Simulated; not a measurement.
**The cluster Ge2Se3− (doublet): inputs that go wrong**

Aim: try 2 inputs for the cluster Ge2Se3− (doublet) as typed, read how each ends, and find what has to change.

Computed with an electronic-structure code, Gaussian basis. Level: the settings change from run to run.

6 further runs of the same task are left out: 2 that didn't finish, 4 set aside as unsound or not needed. Runs told in other sessions of the task aren't counted.

## Step 1: The relaxed structure

The geometry comes from an earlier relaxation with r2SCAN-D4/def2-SVPD; it is a stationary point.

5 atoms, charge -1, spin multiplicity 2.

Atoms are counted from 1 here; the program's logs count them from 0.

Bond lengths: Ge1–Se3 2.484 Å, Ge1–Se4 2.484 Å, Ge1–Se5 2.483 Å, Ge2–Se3 2.484 Å, Ge2–Se4 2.484 Å, Ge2–Se5 2.484 Å. Angles: Se3–Ge1–Se4 93.5°, Se3–Ge1–Se5 93.5°, Se4–Ge1–Se5 93.5°, Se3–Ge2–Se4 93.5°, Se3–Ge2–Se5 93.5°, Se4–Ge2–Se5 93.5°, Ge1–Se3–Ge2 65.5°, Ge1–Se4–Ge2 65.5°, Ge1–Se5–Ge2 65.5°.

Coordinates:

```
atom     x (Å)     y (Å)     z (Å)
 Ge1   0.00173  -1.25143   0.49082
 Ge2  -0.00175   1.25166  -0.49077
 Se3   0.90846   0.68768   1.75025
 Se4   1.17424  -0.62917  -1.60834
 Se5  -2.08269  -0.05875  -0.14197
```

## Step 2: Input 1

in.yaml reads:

```yaml
crystal:
  periodic: [false, false, false]
  atoms:
    - {symbol: Ge, position_ang: [0.034179, -1.328700, 0.397948]}
    - {symbol: Ge, position_ang: [0.034991, 1.145958, -0.599822]}
    - {symbol: Se, position_ang: [0.875125, 0.613096, 1.843095]}
    - {symbol: Se, position_ang: [1.291048, -0.676120, -1.667825]}
    - {symbol: Se, position_ang: [-2.121354, -0.061349, -0.110440]}
basis:
  gaussian: {orbitals: aug-cc-pVTZ}
total_charge: -1
magnetization: {spin_polarized: false, initial_magnetization: 1}
hamiltonian: {xc: {name: wB97X}}
scf: {omitted_lower_state_checks: [starts]}
```

Started as:

```sh
dft run in.yaml --threads 4 --pin off --events-out ev --progress --plain --max-ram 4787MiB
```

The log of the run:

```text
Functional definition: wB97X
  name "wB97X"
  cite "Chai & Head-Gordon, J. Chem. Phys. 128, 084106 (2008) doi:10.1063/1.2834918"
  cite "Becke, J. Chem. Phys. 107, 8554 (1997) doi:10.1063/1.475007"
  parameter omega = 0.3/bohr
  parameter cx = 0.157706
  parameter cx1 = 0.726479
  parameter cx2 = 1.04760
  parameter cx3 = -5.70635
  parameter cx4 = 13.2794
  parameter css1 = -4.33879
  parameter css2 = 18.2308
  parameter css3 = -31.7430
  parameter css4 = 17.2901
  parameter cos1 = 2.37031
  parameter cos2 = -11.3995
  parameter cos3 = 6.58405
  parameter cos4 = -3.78132
  # The coefficients of nought are those of the uniform gas.
  exchange = spin_sum(e_x_unif_sr(omega)*poly(b97_u_x, 1 - cx, cx1, cx2, cx3, cx4)) + cx*exact_x_sr(omega)
      + exact_x_lr(omega)
  correlation = spin_sum(e_c_pw_same_spin*poly(b97_u_same, 1, css1, css2, css3, css4))
      + integral(e_c_pw_opposite_spin*poly(b97_u_opposite, 1, cos1, cos2, cos3, cos4))
these checks for a lower state are left out or cut short: starts
1876 factors; integrals over basis functions are off by at most 9.0e-4 eV
490 factors; integrals over basis functions are off by at most 2.4e-5 eV
Error: with its mean field the run needs 7.06 GiB of memory, and 4.67 GiB are given
refused for memory
```

Run time: 5.5 s. Hardware: 4 threads of Arm Neoverse V1, shared host; peak memory 0.86 GiB.

**Diagnosis.** The line that matters: «with its mean field the run needs 7.06 GiB of memory, and 4.67 GiB are given» The run needs more memory than it was given. It asks for 7.06 GiB, and 4.67 GiB are there. Its coordinates are also moved off the relaxed structure.

## Step 3: Input 2

in.yaml reads:

```yaml
crystal:
  periodic: [false, false, false]
  atoms:
    - {symbol: Ge, position_ang: [0.001734, -1.251426, 0.490821]}
    - {symbol: Ge, position_ang: [-0.001752, 1.251664, -0.490765]}
    - {symbol: Se, position_ang: [0.908464, 0.687682, 1.750249]}
    - {symbol: Se, position_ang: [1.174239, -0.629167, -1.608335]}
    - {symbol: Se, position_ang: [-2.082685, -0.058753, -0.141970]}
basis:
  gaussian: {orbitals: ANO-RCC-VTZP}
total_charge: -2
hamiltonian: {xc: {name: B2PLYP}, dispersion: rvv10}
scf: {omitted_lower_state_checks: [starts]}
output: {forces: true}
```

The command is unchanged.

The log of the run:

```text
Error: invalid value for `hamiltonian.dispersion`: this functional's text states its nonlocal part
```

Wall time 0.05 s (4 threads of Arm Neoverse V1, shared host).

Diagnosis: Refused before any calculation. The dispersion term doesn't go with the functional. It also asks for charge -2 and multiplicity 1, another species or state than the molecule above. Cure: leave the dispersion key out, or pick one that has parameters for this functional, and set charge and spin to those of the species named.

## Step 4: How the tries ended

```
input                level    ended                                               cause    time
    1    wB97X/aug-cc-pVTZ  refused         the run needs more memory than it was given   5.5 s
    2  B2PLYP/ANO-RCC-VTZP  refused  the dispersion term doesn't go with the functional  0.05 s
```

2 refused.
